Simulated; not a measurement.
# CH5SeSi radical: one molecule under many settings

Aim: run CH5SeSi radical under a spread of inputs, and see what each costs and gives.

Method: the settings change from run to run; program: unnamed code, Gaussian basis.

## 1. The molecule

An earlier PBE0-D4 in a triple-zeta def2 set relaxation fixed the geometry.

SMILES `C[SiH2][Se]`, 8 atoms, charge 0, spin multiplicity 2.

Atoms are counted from 1 here; the program's logs count them from 0.

Bond lengths: C1–Si2 1.865 Å, C1–H4 1.094 Å, C1–H5 1.092 Å, C1–H6 1.092 Å, Si2–Se3 2.271 Å, Si2–H7 1.488 Å, Si2–H8 1.490 Å. Angles: Si2–C1–H4 110.2°, Si2–C1–H5 110.7°, Si2–C1–H6 110.6°, H4–C1–H5 108.3°, H4–C1–H6 108.7°, H5–C1–H6 108.3°, C1–Si2–Se3 113.7°, C1–Si2–H7 110.5°, C1–Si2–H8 111.2°, Se3–Si2–H7 108.8°, Se3–Si2–H8 103.4°, H7–Si2–H8 108.9°.

## 2. PBE-QIDH/x2c-TZVPPall

This run has charge -1, multiplicity 1, density fitting with cc-pVTZ-jkfit, a point charge of -1.00 e beside it, the search for lower states set to off.

File in.yaml:

```yaml
crystal:
  periodic: [false, false, false]
  atoms:
    - {symbol: C, position_ang: [-0.627304, 0.789594, -0.201061]}
    - {symbol: Si, position_ang: [0.496803, -0.685244, -0.004239]}
    - {symbol: Se, position_ang: [1.544461, -0.774209, 2.009201]}
    - {symbol: H, position_ang: [-1.124034, 0.759399, -1.174924]}
    - {symbol: H, position_ang: [-0.058868, 1.719702, -0.135477]}
    - {symbol: H, position_ang: [-1.389849, 0.798866, 0.579971]}
    - {symbol: H, position_ang: [1.524523, -0.705177, -1.079499]}
    - {symbol: H, position_ang: [-0.273631, -1.960031, -0.049771]}
basis:
  gaussian: {orbitals: x2c-TZVPPall, fitting: {mean_field: cc-pVTZ-jkfit}, point_charges: [{charge: -1.00, position_ang: [5.348, -0.787, 0.602]}]}
total_charge: -1
hamiltonian: {xc: {name: PBE-QIDH}}
scf: {lower_state_search: off}
```

Launch:

```sh
$ dft run in.yaml --threads 4 --pin off --events-out ev --progress --plain --max-ram 10444MiB
```

Output:

```text
Functional definition: PBE-QIDH
  name "PBE-QIDH"
  cite "Brémond, Sancho-García, Pérez-Jiménez & Adamo, J. Chem. Phys. 141, 031101 (2014) doi:10.1063/1.4890314"
  cite "Perdew, Burke & Ernzerhof, Phys. Rev. Lett. 77, 3865 (1996) doi:10.1103/PhysRevLett.77.3865"
  parameter a = 3^(-1/3)
  parameter c = 1/3
  exchange = (1 - a)*pbe_x + a*exact_x
  correlation = (1 - c)*pbe_c + c*(mp2_os + mp2_ss)
these checks for a lower state are left out or cut short: stability, starts, cluster_reference, orbital_swaps, neighbouring_geometries, increment
557 factors; integrals over basis functions are off by at most 9.9e-1 eV
mean field evaluation 1: about -75101.2823 eV, gradient 2.1e1 eV
mean field evaluation 2: about -75101.2821 eV, gradient 2.1e1 eV
mean field evaluation 4: about -75102.6269 eV, gradient 2.9e0 eV
mean field evaluation 8: about -75102.6453 eV, gradient 5.4e-2 eV
mean field evaluation 16: about -75102.6453 eV, gradient 6.5e-6 eV
mean field -75102.64529339 eV, -2759.9713081307 hartree, gradient 6.5e-6 eV, S^2 0.000000; 0 other end points of the search recorded, 0 dependent functions left out
15 core orbitals not correlated: weight in the atoms' cores, before any rotation towards them, 1.000 or more for the frozen orbitals, at most 0.000 for the correlated occupied ones
reference -75102.64530476 eV, -2759.9713085484 hartree; 15, 15 occupied and 161, 161 virtual orbitals, 557 factors
second order -18.22898973 eV of doubles, -0.00000000 eV of singles
Total energy: -75108.72163467 eV, -2760.1946095539 hartree
Relativity: scalar
Checks for a lower state left out: stability, starts, cluster_reference, orbital_swaps, neighbouring_geometries, increment
```

It took 1.3 s on 4 threads of Arm Neoverse V1, shared host.

## 3. wB97X-V/6-31G*

This run has a grid of angular degree 47.

in.yaml, as its differences from that of step 2:

```diff
@@ -12,5 +12,5 @@
 basis:
-  gaussian: {orbitals: x2c-TZVPPall, fitting: {mean_field: cc-pVTZ-jkfit}, point_charges: [{charge: -1.00, position_ang: [5.348, -0.787, 0.602]}]}
-total_charge: -1
-hamiltonian: {xc: {name: PBE-QIDH}}
-scf: {lower_state_search: off}
+  gaussian: {orbitals: "6-31G*", final_grid: {core_spheres: 20, valence_spheres: 16, degree: 47}}
+magnetization: {spin_polarized: true, initial_magnetization: 1}
+hamiltonian: {xc: {name: wB97X-V}}
+output: {forces: true}
```

The command is unchanged.

Output, cut to the lines that bear on the results:

```text
Functional definition: wB97X-V
  name "wB97X-V"
  cite "Mardirossian & Head-Gordon, Phys. Chem. Chem. Phys. 16, 9904 (2014) doi:10.1039/C3CP54374A"
  cite "Becke, J. Chem. Phys. 107, 8554 (1997) doi:10.1063/1.475007"
  cite "Vydrov & Van Voorhis, J. Chem. Phys. 133, 244103 (2010) doi:10.1063/1.3521275"
[...]
      + integral(e_c_pw_opposite_spin*poly(b97_u_opposite, cos0, cos1)) + vv10(b, c)
798 factors; integrals over basis functions are off by at most 7.0e-4 eV
207 factors; integrals over basis functions are off by at most 6.3e-6 eV
[...]
mean field -74329.88908660 eV, -2731.5730413243 hartree, gradient 2.0e-7 eV, S^2 0.752378; 2 other end points of the search recorded, 0 dependent functions left out
[...]
reference -74329.88908524 eV, -2731.5730412743 hartree; 30, 29 occupied and 49, 50 virtual orbitals, 798 factors
Total energy: -74329.88908524 eV, -2731.5730412743 hartree
Atom 0 at    -0.627304     0.789594    -0.201061 Å, force    -0.006627     0.027114     0.004057 eV/Å
Atom 1 at     0.496803    -0.685244    -0.004239 Å, force     0.096689    -0.252813    -0.072040 eV/Å
Atom 2 at     1.544461    -0.774209     2.009201 Å, force     0.063615     0.014944     0.114524 eV/Å
Atom 3 at    -1.124034     0.759399    -1.174924 Å, force    -0.079668     0.021030    -0.116059 eV/Å
Atom 4 at    -0.058868     1.719702    -0.135477 Å, force     0.044402     0.152295     0.003831 eV/Å
Atom 5 at    -1.389849     0.798866     0.579971 Å, force    -0.123687     0.032015     0.092827 eV/Å
Atom 6 at     1.524523    -0.705177    -1.079499 Å, force     0.012928     0.000169    -0.008989 eV/Å
Atom 7 at    -0.273631    -1.960031    -0.049771 Å, force    -0.007653     0.005246    -0.018151 eV/Å
Dipole moment:    -0.234915     0.156995    -0.277823 e Å
```

Wall time 13 s (4 threads of Arm Neoverse V1, shared host).

Largest force 0.280 eV/Å, dipole 1.90 D, ⟨S²⟩ 0.752.

## 4. BHLYP/6-31G*

Set apart from the defaults: charge -1, multiplicity 1, atoms shaken by 0.08 Å, a point charge of 0.50 e beside it.

File in.yaml:

```yaml
crystal:
  periodic: [false, false, false]
  atoms:
    - {symbol: C, position_ang: [-0.669299, 0.731698, -0.375700]}
    - {symbol: Si, position_ang: [0.408545, -0.609528, 0.006896]}
    - {symbol: Se, position_ang: [1.620970, -0.824334, 2.126503]}
    - {symbol: H, position_ang: [-1.152195, 0.788371, -1.286374]}
    - {symbol: H, position_ang: [-0.069201, 1.694995, -0.169770]}
    - {symbol: H, position_ang: [-1.337648, 0.865980, 0.594329]}
    - {symbol: H, position_ang: [1.672944, -0.819231, -1.050497]}
    - {symbol: H, position_ang: [-0.277496, -2.010700, -0.222567]}
basis:
  gaussian: {orbitals: "6-31G*", point_charges: [{charge: 0.50, position_ang: [5.766, 0.127, -0.478]}]}
total_charge: -1
hamiltonian: {xc: {name: BHLYP}}
output: {forces: true}
```

Launched as before.

Output, cut to the lines that bear on the results:

```text
Functional definition: BHLYP
  name "BHLYP"
  cite "Becke, J. Chem. Phys. 98, 1372 (1993) doi:10.1063/1.464304"
  cite "Becke, Phys. Rev. A 38, 3098 (1988) doi:10.1103/PhysRevA.38.3098"
  cite "Lee, Yang & Parr, Phys. Rev. B 37, 785 (1988) doi:10.1103/PhysRevB.37.785"
[...]
798 factors; integrals over basis functions are off by at most 8.1e-4 eV
[...]
mean field -74338.60738765 eV, -2731.8934329785 hartree, gradient 5.3e-5 eV, S^2 0.000000; 0 other end points of the search recorded, 0 dependent functions left out
[...]
reference -74338.60753577 eV, -2731.8934384217 hartree; 30, 30 occupied and 49, 49 virtual orbitals, 798 factors
Total energy: -74338.60753577 eV, -2731.8934384217 hartree
Atom 0 at    -0.669299     0.731698    -0.375700 Å, force    -0.205939     4.309116     4.769101 eV/Å
Atom 1 at     0.408545    -0.609528     0.006896 Å, force     4.642032    -4.991332     1.378979 eV/Å
Atom 2 at     1.620970    -0.824334     2.126503 Å, force    -1.242159     0.702250    -1.885445 eV/Å
Atom 3 at    -1.152195     0.788371    -1.286374 Å, force    -1.286525     0.077129    -1.668446 eV/Å
Atom 4 at    -0.069201     1.694995    -0.169770 Å, force    -0.632744    -1.367835    -0.985477 eV/Å
Atom 5 at    -1.337648     0.865980     0.594329 Å, force     0.593850    -0.722366    -2.443445 eV/Å
Atom 6 at     1.672944    -0.819231    -1.050497 Å, force    -1.708495     0.714669     0.689239 eV/Å
Atom 7 at    -0.277496    -2.010700    -0.222567 Å, force     0.112086     1.347355     0.013744 eV/Å
Dipole moment:    -0.750042     0.500883    -0.476954 e Å
```

It took 1.2 s on 4 threads of Arm Neoverse V1, shared host.

Largest force 6.954 eV/Å.

## 5. PBE0/def2-TZVPP

This run has D4 dispersion.

File in.yaml:

```yaml
crystal:
  periodic: [false, false, false]
  atoms:
    - {symbol: C, position_ang: [-0.627304, 0.789594, -0.201061]}
    - {symbol: Si, position_ang: [0.496803, -0.685244, -0.004239]}
    - {symbol: Se, position_ang: [1.544461, -0.774209, 2.009201]}
    - {symbol: H, position_ang: [-1.124034, 0.759399, -1.174924]}
    - {symbol: H, position_ang: [-0.058868, 1.719702, -0.135477]}
    - {symbol: H, position_ang: [-1.389849, 0.798866, 0.579971]}
    - {symbol: H, position_ang: [1.524523, -0.705177, -1.079499]}
    - {symbol: H, position_ang: [-0.273631, -1.960031, -0.049771]}
basis:
  gaussian: {orbitals: def2-TZVPP}
magnetization: {spin_polarized: true, initial_magnetization: 1}
hamiltonian: {xc: {name: PBE0}, dispersion: d4}
output: {forces: true}
```

Launched as before.

Output, cut to the lines that bear on the results:

```text
Functional definition: PBE0
  name "PBE0"
  cite "Adamo & Barone, J. Chem. Phys. 110, 6158 (1999) doi:10.1063/1.478522"
  cite "Perdew, Burke & Ernzerhof, Phys. Rev. Lett. 77, 3865 (1996) doi:10.1103/PhysRevLett.77.3865"
  parent pbe
[...]
1178 factors; their error is unknown
[...]
mean field -74334.18904544 eV, -2731.7310618968 hartree, gradient 1.2e-7 eV, S^2 0.754003; 2 other end points of the search recorded, 0 dependent functions left out
[...]
reference -74334.18907456 eV, -2731.7310629671 hartree; 30, 29 occupied and 161, 162 virtual orbitals, 1178 factors
Total energy: -74334.32332398 eV, -2731.7359965424 hartree
Atom 0 at    -0.627304     0.789594    -0.201061 Å, force    -0.008136     0.006950    -0.005713 eV/Å
Atom 1 at     0.496803    -0.685244    -0.004239 Å, force    -0.006067     0.003434    -0.001919 eV/Å
Atom 2 at     1.544461    -0.774209     2.009201 Å, force     0.003368    -0.000850     0.001710 eV/Å
Atom 3 at    -1.124034     0.759399    -1.174924 Å, force     0.008595     0.005208     0.022484 eV/Å
Atom 4 at    -0.058868     1.719702    -0.135477 Å, force    -0.014085    -0.019763    -0.000545 eV/Å
Atom 5 at    -1.389849     0.798866     0.579971 Å, force     0.015611     0.001958    -0.018750 eV/Å
Atom 6 at     1.524523    -0.705177    -1.079499 Å, force    -0.003433    -0.001995     0.004143 eV/Å
Atom 7 at    -0.273631    -1.960031    -0.049771 Å, force     0.004146     0.005059    -0.001409 eV/Å
Dipole moment:    -0.208405     0.152585    -0.220850 e Å
```

It took 15 s on 4 threads of Arm Neoverse V1, shared host; peak memory 0.86 GiB.

Largest force 0.025 eV/Å, dipole 1.63 D, ⟨S²⟩ 0.754.

(Continued in part 2 of 2.)
